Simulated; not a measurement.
# Ta3N5: the cell at several levels of theory, part 4 of 4

Plane waves. The steps go on from the part before.

### 5 Relaxing with LDA

It starts from the cell of step 2.

The input, input.yaml:

```yaml
crystal:
  lattice:
    - [1.9506736017, -5.1525375389, 0.0]
    - [1.9506736017, 5.1525375389, 0.0]
    - [0.0, 0.0, 10.3405440998]
  atoms:
    - { symbol: Ta, position: [0.8022747077, 0.1977252923, 0.25] }
    - { symbol: Ta, position: [0.1977252923, 0.8022747077, 0.75] }
    - { symbol: Ta, position: [0.8666234391, 0.1333765609, 0.5595117774] }
    - { symbol: Ta, position: [0.1333765609, 0.8666234391, 0.0595117774] }
    - { symbol: Ta, position: [0.1333765609, 0.8666234391, 0.4404882226] }
    - { symbol: Ta, position: [0.8666234391, 0.1333765609, 0.9404882226] }
    - { symbol: "N", position: [0.2367475268, 0.7632524732, 0.25] }
    - { symbol: "N", position: [0.7632524732, 0.2367475268, 0.75] }
    - { symbol: "N", position: [0.953064918, 0.046935082, 0.1192404892] }
    - { symbol: "N", position: [0.046935082, 0.953064918, 0.6192404892] }
    - { symbol: "N", position: [0.046935082, 0.953064918, 0.8807595108] }
    - { symbol: "N", position: [0.953064918, 0.046935082, 0.3807595108] }
    - { symbol: "N", position: [0.691424607, 0.308575393, 0.0739309116] }
    - { symbol: "N", position: [0.308575393, 0.691424607, 0.5739309116] }
    - { symbol: "N", position: [0.308575393, 0.691424607, 0.9260690884] }
    - { symbol: "N", position: [0.691424607, 0.308575393, 0.4260690884] }
kpoints:
  mp_grid: { grid: [6, 6, 2] }
hamiltonian:
  xc: lda
scf:
  occupations: { method: fermi_dirac, width: 0.02 }
relax:
  f_tol: 0.005
  cell: {}
output:
  write_density: true
  write_potential: true
  elf: true
  volumetric_format: npy
```

On the command line:

```console
> dft run input.yaml --threads 8 --pin off --max-ram 20275MiB --backend cpu --events-out ev --progress --plain --runs-dir out
```

The log of the run:

```text
Warning: RAYON_NUM_THREADS=8 ignored (pool sized by the plan → 8); use --threads N
Engine: dft, aarch64-unknown-linux-gnu
Pseudopotentials: kind: paw
Pseudopotential: Ta, paw, valence charge 13, recommended cutoff 420 eV (normal), Ta.paw
Pseudopotential: N, paw, valence charge 5, recommended cutoff 420 eV (normal), N.paw
Functional definition: SPW92
  exchange = slater_x
  correlation = pw_c
Crystal: 16 atoms, lattice volume = 207.864 Å³
Basis set: ecut = 420 eV, 4117 PW (Γ)
Bands: 80, of which v1, the nominal top of the filled ones, is band 64 counted from 1 (63 counted from 0)
Symmetry: 8 space group operations
Space group: Cmcm (ITA 63), of the structure as read, at distance tolerance 5.9e-5 Å
k-points: 26 of 72
Non-local potential: Ta, projectors of the file, l = 0: 3, l = 1: 2, l = 2: 2, l = 3: 1
Non-local potential: N, projectors of the file, l = 0: 2, l = 1: 2, l = 2: 1
PAW form: soft (Blöchl's): semilocal exchange-correlation on the pseudo side does not see the compensation charge
PAW frozen core: Ta, regenerated for the run's functional, and the local potential with it (the file was generated under x = pbe(κ = 0.804, μ = 0.2195149727645171), c = pbe(β = 0.06672455060314922))
PAW frozen core: N, regenerated for the run's functional, and the local potential with it (the file was generated under x = pbe(κ = 0.804, μ = 0.2195149727645171), c = pbe(β = 0.06672455060314922))
PAW one-centre angular grid: Ta, 590 points (default); XC on 64 Gauss nodes
PAW one-centre angular grid: N, 110 points (default); XC on 64 Gauss nodes
Initial density: superposition of atomic densities (neutral atoms: chi_scale 0, normalization atom), corrected by the library's trained network
Initial wavefunctions: pseudopotential atomic-orbital guess
Functional: x = slater, c = lda
SCF iter   1: F=—  HF=-61852.715994 eV  |F-HF|=—  |Δ(HF+E_count)|=         —  Δρ=1.27e-2  dr2=3.29e-1  ethr=1.77e-3  ⟨swp⟩=7.1  Hψ=7847  notcnv=0  defer=68
preconditioner: auto → Resta (q_TF=auto, 2.516 Å⁻¹)  ε∞=7.6  [insulator: Δε(μ)=1.026 eV  Ē_g=8.966 eV  σ=0.020 eV  W_gap=1.00  n_scr=68 (ndim 8)  ℏωp=23.0 eV  f_vac=0.063  D(μ)=0.00/eV (n_scr^D=0)  ε∞_Penn≈7.6]
SCF iter   2: F=—  HF=-61852.645408 eV  |F-HF|=—  |Δ(HF+E_count)|=   7.06e-2  Δρ=4.56e-3  dr2=2.12e-2  ethr=2.57e-4  ⟨swp⟩=2.0  Hψ=3390  notcnv=0  defer=255
SCF iter   3: F=—  HF=-61852.641210 eV  |F-HF|=—  |Δ(HF+E_count)|=   4.20e-3  Δρ=2.38e-3  dr2=6.91e-3  ethr=1.66e-5  ⟨swp⟩=2.0  Hψ=2833  notcnv=0  defer=256
SCF iter   4: F=—  HF=-61852.639886 eV  |F-HF|=—  |Δ(HF+E_count)|=   1.32e-3  Δρ=1.10e-3  dr2=2.11e-3  ethr=5.40e-6  ⟨swp⟩=2.4  Hψ=2680  notcnv=0  defer=256
SCF iter   5: F=—  HF=-61852.639435 eV  |F-HF|=—  |Δ(HF+E_count)|=   4.51e-4  Δρ=2.53e-4  dr2=1.70e-4  ethr=1.65e-6  ⟨swp⟩=2.0  Hψ=2463  notcnv=0  defer=256
SCF iter   6: F=—  HF=-61852.639418 eV  |F-HF|=—  |Δ(HF+E_count)|=   1.77e-5  Δρ=5.12e-5  dr2=1.45e-5  ethr=1.32e-7  ⟨swp⟩=2.0  Hψ=2699  notcnv=0  defer=256
SCF iter   7: F=—  HF=-61852.639334 eV  |F-HF|=—  |Δ(HF+E_count)|=   8.32e-5  Δρ=1.92e-5  dr2=1.39e-6  ethr=1.13e-8  ⟨swp⟩=2.0  Hψ=2585  notcnv=0  defer=256
SCF iter   8: F=—  HF=-61852.639335 eV  |F-HF|=—  |Δ(HF+E_count)|=   3.78e-7  Δρ=1.38e-5  dr2=4.67e-7  ethr=1.08e-9  ⟨swp⟩=2.0  Hψ=2859  notcnv=0  defer=256
SCF iter   9: F=-61852.639335 eV  HF=-61852.639335 eV  |F-HF|=2.62e-8  |Δ(HF+E_count)|=   4.14e-8  Δρ=5.09e-6  dr2=6.30e-8  ethr=7.81e-11  ⟨swp⟩=7.5  Hψ=13951  notcnv=0
SCF 1 converged in 9 iterations: F = -61852.639335 eV  dr2 = 6.30e-8
relax step   1: F+E_penalty+E_count = -61852.63933477 eV  Δ(F+E_penalty+E_count) = +0.000e0 eV  max|allowed force component| = 2.010e-1 eV/Å  Δτ_max = 0.0000 Å  P = -10.968 GPa  Ω = 207.864 Å³  (9 SCF iters, dr2 threshold 1.00e-7 eV, accepted)
[... from here on, the SCF cycles and remarks between the steps are left out ...]
relax step   2: F+E_penalty+E_count = -61852.95236460 eV  Δ(F+E_penalty+E_count) = -3.130e-1 eV  max|allowed force component| = 6.234e-2 eV/Å  Δτ_max = 0.0206 Å  P = +4.034 GPa  Ω = 196.263 Å³  energy of the carried Pulay correction = +4.375e-2 eV  (7 SCF iters, dr2 threshold 1.60e-6 eV, accepted)
relax step   3: F+E_penalty+E_count = -61852.97800998 eV  Δ(F+E_penalty+E_count) = -2.565e-2 eV  max|allowed force component| = 3.663e-2 eV/Å  Δτ_max = 0.0114 Å  P = -0.220 GPa  Ω = 199.369 Å³  energy of the carried Pulay correction = +3.180e-2 eV  (6 SCF iters, dr2 threshold 1.60e-6 eV, accepted)
relax step   4: F+E_penalty+E_count = -61852.97930297 eV  Δ(F+E_penalty+E_count) = -1.293e-3 eV  max|allowed force component| = 2.132e-2 eV/Å  Δτ_max = 0.0045 Å  P = -0.113 GPa  Ω = 199.250 Å³  energy of the carried Pulay correction = +3.225e-2 eV  (4 SCF iters, dr2 threshold 9.81e-7 eV, accepted)
relax step   5: F+E_penalty+E_count = -61852.97977434 eV  Δ(F+E_penalty+E_count) = -4.714e-4 eV  max|allowed force component| = 3.305e-2 eV/Å  Δτ_max = 0.0029 Å  P = +0.008 GPa  Ω = 199.169 Å³  energy of the carried Pulay correction = +3.256e-2 eV  (5 SCF iters, dr2 threshold 2.67e-7 eV, accepted)
relax step   6: F+E_penalty+E_count = -61852.97985507 eV  Δ(F+E_penalty+E_count) = -8.073e-5 eV  max|allowed force component| = 8.354e-3 eV/Å  Δτ_max = 0.0012 Å  P = +0.003 GPa  Ω = 199.174 Å³  energy of the carried Pulay correction = +3.254e-2 eV  (5 SCF iters, dr2 threshold 6.83e-8 eV, accepted)
relax step   7: F+E_penalty+E_count = -61852.97985576 eV  Δ(F+E_penalty+E_count) = -6.894e-7 eV  max|allowed force component| = 8.657e-4 eV/Å  Δτ_max = 0.0004 Å  P = -0.000 GPa  Ω = 199.176 Å³  energy of the carried Pulay correction = +3.253e-2 eV  (5 SCF iters, dr2 threshold 4.36e-9 eV, accepted)
relax step   8: F+E_penalty+E_count = -61852.95279796 eV  Δ(F+E_penalty+E_count) = +2.706e-2 eV  max|allowed force component| = 9.923e-4 eV/Å  Δτ_max = 0.0000 Å  P = -0.206 GPa  Ω = 199.176 Å³  stress off target by 2.16e-1 GPa  SCF on the basis re-selected at this cell (its energy is not comparable with the rows above)  (7 SCF iters)
relax step   9: F+E_penalty+E_count = -61852.95348403 eV  Δ(F+E_penalty+E_count) = -6.861e-4 eV  max|allowed force component| = 8.717e-4 eV/Å  Δτ_max = 0.0003 Å  P = -0.001 GPa  Ω = 199.024 Å³  energy of the carried Pulay correction = +5.868e-4 eV  (5 SCF iters, dr2 threshold 1.17e-7 eV, accepted)
relax step  10: F+E_penalty+E_count = -61852.95302979 eV  Δ(F+E_penalty+E_count) = +4.542e-4 eV  max|allowed force component| = 8.342e-4 eV/Å  Δτ_max = 0.0000 Å  P = -0.003 GPa  Ω = 199.024 Å³  stress off target by 5.27e-3 GPa  SCF on the basis re-selected at this cell (its energy is not comparable with the rows above)  (6 SCF iters)
basis re-selected at this cell: Δ(F+E_penalty+E_count) = +4.542e-4 eV, ΔP = -0.002 GPa vs the last step (what re-selecting the basis moved, of the pressure what is left beyond the Pulay correction that the steps carried, after the strain that the cell walked since its last selection, with what the two solves' SCF thresholds leave and, on support functions, any second-order correction that the steps lacked; it is no measure of the basis error at this ecutwfc). This SCF's stress stands 5.27e-3 GPa from its target on what of the cell is left free (relax.cell.stress_tol is 5.00e-2 GPa) and its largest allowed force component is 8.34e-4 eV/Å (relax.f_tol is 5.00e-3 eV/Å): within both
SCF converged after 6 iterations
Free energy (F): -61852.953030 eV
Harris-Foulkes:  -61852.953030 eV  (|F-HF|=2.91e-11)
Internal energy: -61852.953030 eV  (E = F + TS)
E sigma→0 (E₀):  -61852.953030 eV
Fermi energy:    12.560702 eV
--- Per-component energies (eV) ---
  E_band       = -985.326129
  E_kinetic    = 3501.281983
  E_local      = -7424.813514  (includes V_loc(G=0)·N_el)
  E_nonlocal   = 594.545591
  E_hartree    = 2619.144506
  E_xc         = -1894.267951
  E_vxc        = -1982.305416  (∫ρ·V_xc dr)
  E_paw        = -50076.612552  (= ΣΔE_a)
  E_vpaw       = -912.325350  (= ΣTr[D̂ρ^β])
  E_aug_tail   = 0.001631  (compensation charges beyond the density's cutoff)
  E_ewald      = -9174.586580
  E_core_change = 2.353857  (= ΣΔE_core)
  E_smearing   = -0.000000  (= −TS)
  E_closure    = 0.000000  (closes the sum)
  Σ components = -61852.953030   (vs F -61852.953030, Δ=0.00e0)
--- Forces (eV/Å), atoms counted from 1 ---
  atom   1  Ta     0.00000000    -0.00066200     0.00000000
  atom   2  Ta     0.00000000     0.00066200     0.00000000
  atom   3  Ta     0.00000000     0.00062936     0.00040576
  atom   4  Ta     0.00000000    -0.00062936     0.00040576
  atom   5  Ta     0.00000000    -0.00062936    -0.00040576
  atom   6  Ta     0.00000000     0.00062936    -0.00040576
  atom   7  N      0.00000000    -0.00030249     0.00000000
  atom   8  N      0.00000000     0.00030249     0.00000000
  atom   9  N      0.00000000     0.00083424     0.00021228
  atom  10  N      0.00000000    -0.00083424     0.00021228
  atom  11  N      0.00000000    -0.00083424    -0.00021228
  atom  12  N      0.00000000     0.00083424    -0.00021228
  atom  13  N      0.00000000     0.00056586     0.00029714
  atom  14  N      0.00000000    -0.00056586     0.00029714
  atom  15  N      0.00000000    -0.00056586    -0.00029714
  atom  16  N      0.00000000     0.00056586    -0.00029714
  max |Σ_I F_I| component: 0.00e0 eV/Å
--- Stress (GPa, compression-positive) ---
       -0.000246       0.000000       0.000000
        0.000000      -0.003761       0.000000
        0.000000       0.000000      -0.005268
  P = ⅓ Tr σ = -0.0031 GPa (-0.031 kbar)
--- Band table (eV; the first three rows and the last of 26) ---
  k-point 0: bands = ["-55.9598", "-55.9588", "-55.7841", "-55.7834", "-55.7564", "-55.7561", "-22.7569", "-22.7435", "-22.7024", "-22.5653", "-22.5592", "-22.5489", "-22.5458", "-22.5099", "-22.3778", "-22.3758", "-22.3471", "-22.3321", "-22.3309", "-22.3307", "-22.3171", "-22.2705", "-22.2146", "-22.1917", "-3.4966", "-2.5687", "-2.3563", "-1.6914", "-1.5821", "-1.4832", "-0.9738", "-0.8374", "-0.5993", "-0.5733", "6.0314", "6.4560", "6.7994", "6.9621", "7.0348", "7.2038", "7.2412", "7.3665", "7.5371", "7.6205", "7.6554", "7.6946", "7.9805", "8.0932", "8.3784", "8.6503", "8.9424", "9.0219", "9.3903", "9.6412", "10.2143", "10.2394", "10.5572", "10.8940", "10.9656", "11.0909", "11.1520", "11.4581", "11.7181", "11.9594", "13.3738", "13.6611", "14.0841", "14.3928", "14.7937", "14.9911", "15.0980", "15.5344", "15.7674", "15.8560", "16.0402", "16.0807", "16.4639", "17.3367", "17.5173", "17.7910"]
[... 3 lines left out ...]
--- Relaxed structure (8 steps of the walk, 8 accepted, 2 SCFs on fresh bases) ---
  F+E_penalty+E_count = -61852.95302979 eV   max|allowed force component| = 8.342e-4 eV/Å   (the final SCF, on the basis selected at the relaxed cell)
  cell:  # Å, volume = 199.0240 Å³
    - [1.9259633060994366, -5.077362392029392, 0.0]
    - [1.9259633060994366, 5.077362392029392, 0.0]
    - [0.0, 0.0, 10.176285410423025]
  atoms:
    - { symbol: Ta, position: [0.8010201158018858, 0.1989798841981142, 0.24999999999999997] }
    - { symbol: Ta, position: [0.1989798841981142, 0.8010201158018858, 0.7500000000000001] }
    - { symbol: Ta, position: [0.8662990928368017, 0.13370090716319832, 0.5595225260075137] }
    - { symbol: Ta, position: [0.13370090716319832, 0.8662990928368017, 0.05952252600751366] }
    - { symbol: Ta, position: [0.13370090716319832, 0.8662990928368017, 0.4404774739924863] }
    - { symbol: Ta, position: [0.8662990928368017, 0.13370090716319832, 0.9404774739924865] }
    - { symbol: N, position: [0.23531815998715838, 0.7646818400128417, 0.24999999999999997] }
    - { symbol: N, position: [0.7646818400128417, 0.23531815998715838, 0.7500000000000001] }
    - { symbol: N, position: [0.9528752421859953, 0.047124757814004714, 0.11998279235528866] }
    - { symbol: N, position: [0.047124757814004714, 0.9528752421859953, 0.6199827923552886] }
    - { symbol: N, position: [0.047124757814004714, 0.9528752421859953, 0.8800172076447117] }
    - { symbol: N, position: [0.9528752421859953, 0.047124757814004714, 0.3800172076447113] }
    - { symbol: N, position: [0.6915905579938022, 0.30840944200619774, 0.07318732403975253] }
    - { symbol: N, position: [0.30840944200619774, 0.6915905579938022, 0.5731873240397526] }
    - { symbol: N, position: [0.30840944200619774, 0.6915905579938022, 0.9268126759602473] }
    - { symbol: N, position: [0.6915905579938022, 0.30840944200619774, 0.42681267596024747] }
```

Run time: 30 s. Hardware: 8 threads of Arm Neoverse V2, shared host; peak memory 1.2 GiB.

Ionic steps:

| step | energy change (meV/atom) | largest force (eV/Å) | pressure (GPa) | volume (Å³/atom) |
| --- | --- | --- | --- | --- |
| 1 | 0.0 | 0.2010 | -10.97 | 12.992 |
| 2 | -19.6 | 0.0623 | 4.03 | 12.266 |
| 3 | -21.2 | 0.0366 | -0.22 | 12.461 |
| 4 | -21.2 | 0.0213 | -0.11 | 12.453 |
| 5 | -21.3 | 0.0331 | 0.01 | 12.448 |
| 6 | -21.3 | 0.0084 | 0.00 | 12.448 |
| 7 | -21.3 | 0.0009 | 0.00 | 12.448 |
| 8 | -19.6 | 0.0010 | -0.21 | 12.448 |
| 9 | -19.6 | 0.0009 | 0.00 | 12.439 |
| 10 | -19.6 | 0.0008 | 0.00 | 12.439 |

Step 8 solves the same cell on a plane-wave basis chosen anew, so the energy can jump there without a move.

The table lists every geometry solved, with passes on a fresh basis, whose energies don't compare exactly with the rows above.

|  | before | after | change |
| --- | --- | --- | --- |
| a (Å) | 3.901 | 3.852 | -1.27 % |
| b (Å) | 10.305 | 10.155 | -1.46 % |
| c (Å) | 10.341 | 10.176 | -1.59 % |
| volume (Å³/atom) | 12.991 | 12.439 | -4.25 % |
| shortest distance (Å) | 1.958 | 1.937 | -1.10 % |
| space group | Cmcm | Cmcm | same |

Axes a, b and c in the maps are those of this run's conventional cell (a, b, c = 3.852, 10.155, 10.176 Å).

Density in a lattice plane of the grid's cell (edges 10.15 and 10.18 Å, at 0.000 of the third edge), which holds Ta and N.

Values in e/Å³, 12 rows by 12 columns:
```
1.82 3.52 4.33 0.20 0.06 0.03 0.03 0.24 3.33 1.60 0.29 2.24
1.25 0.28 0.57 0.67 0.12 0.02 0.02 0.07 0.43 0.88 1.05 1.83
0.12 0.08 1.15 3.67 0.37 0.03 0.01 0.02 0.12 4.16 4.23 0.36
1.25 0.27 0.57 0.67 0.12 0.02 0.02 0.07 0.43 0.89 1.06 1.83
1.82 3.51 4.33 0.20 0.06 0.03 0.03 0.24 3.33 1.60 0.30 2.23
0.35 1.77 2.52 0.57 0.74 0.11 0.03 0.11 0.74 0.57 2.52 1.77
1.82 2.23 0.30 1.60 3.33 0.24 0.03 0.03 0.06 0.20 4.33 3.51
1.25 1.83 1.06 0.89 0.43 0.07 0.02 0.02 0.12 0.67 0.57 0.27
0.12 0.36 4.23 4.16 0.12 0.02 0.01 0.03 0.37 3.67 1.15 0.08
1.25 1.83 1.05 0.88 0.43 0.07 0.02 0.02 0.12 0.67 0.57 0.28
1.82 2.24 0.29 1.60 3.33 0.24 0.03 0.03 0.06 0.20 4.33 3.52
0.35 1.77 2.52 0.57 0.75 0.11 0.03 0.11 0.75 0.57 2.52 1.77
```
Columns run along the first of these edges and rows up along the second, over one cell in 12 and 12 even steps from the bottom left corner. Atoms in the plane (fractional): Ta at (0.20, 0.25), Ta at (0.80, 0.75), Ta at (0.13, 0.56), Ta at (0.87, 0.06), Ta at (0.87, 0.44), Ta at (0.13, 0.94), N at (0.76, 0.25), N at (0.24, 0.75), N at (0.05, 0.12), N at (0.95, 0.62), N at (0.95, 0.88), N at (0.05, 0.38), N at (0.31, 0.07), N at (0.69, 0.57), N at (0.69, 0.93), N at (0.31, 0.43).

ELF in the same plane.

Values, 12 rows by 12 columns:
```
0.80 0.65 0.58 0.07 0.06 0.02 0.02 0.58 0.38 0.80 0.22 0.76
0.84 0.13 0.30 0.73 0.35 0.02 0.01 0.23 0.64 0.31 0.33 0.82
0.06 0.09 0.81 0.11 0.71 0.04 0.00 0.02 0.06 0.76 0.38 0.13
0.84 0.13 0.29 0.73 0.35 0.02 0.01 0.23 0.64 0.31 0.32 0.82
0.80 0.65 0.58 0.07 0.06 0.02 0.02 0.58 0.38 0.80 0.22 0.76
0.22 0.48 0.70 0.51 0.80 0.31 0.02 0.31 0.80 0.51 0.70 0.48
0.80 0.76 0.22 0.80 0.38 0.58 0.02 0.02 0.06 0.07 0.58 0.65
0.84 0.82 0.32 0.31 0.64 0.23 0.01 0.02 0.35 0.73 0.29 0.13
0.06 0.13 0.38 0.76 0.06 0.02 0.00 0.04 0.71 0.11 0.81 0.09
0.84 0.82 0.33 0.31 0.64 0.23 0.01 0.02 0.35 0.73 0.30 0.13
0.80 0.76 0.22 0.80 0.38 0.58 0.02 0.02 0.06 0.07 0.58 0.65
0.22 0.48 0.70 0.51 0.80 0.31 0.02 0.31 0.80 0.51 0.70 0.48
```
Columns run along the first of these edges and rows up along the second, over one cell in 12 and 12 even steps from the bottom left corner. Atoms in the plane (fractional): Ta at (0.20, 0.25), Ta at (0.80, 0.75), Ta at (0.13, 0.56), Ta at (0.87, 0.06), Ta at (0.87, 0.44), Ta at (0.13, 0.94), N at (0.76, 0.25), N at (0.24, 0.75), N at (0.05, 0.12), N at (0.95, 0.62), N at (0.95, 0.88), N at (0.05, 0.38), N at (0.31, 0.07), N at (0.69, 0.57), N at (0.69, 0.93), N at (0.31, 0.43).

Both are smooth fields of the valence electrons: close to the nuclei they are not physical.

The highest ELF values outside the cores: 0.86 beside N, off the lines to its neighbours, 0.7 Å from N; 0.85 in the shell around N, 0.6 Å from N.

### 6 The cells side by side

What follows sums up all 4 parts.

```
 level  a (Å)   b (Å)   c (Å)  volume (Å³/atom)  space group  SCF geometries
   PBE  3.901  10.305  10.341            12.991         Cmcm              10
r2SCAN  3.872  10.260  10.297            12.785         Cmcm               7
PBEsol  3.878  10.215  10.239            12.674         Cmcm               9
   LDA  3.852  10.155  10.176            12.439         Cmcm              10
```

What this shows: The first relaxation changed the volume by +2.1 % from the start. LDA gives the smallest cell and PBE the largest; they differ by 4.4 % in volume, a mean of 1.5 % in length.
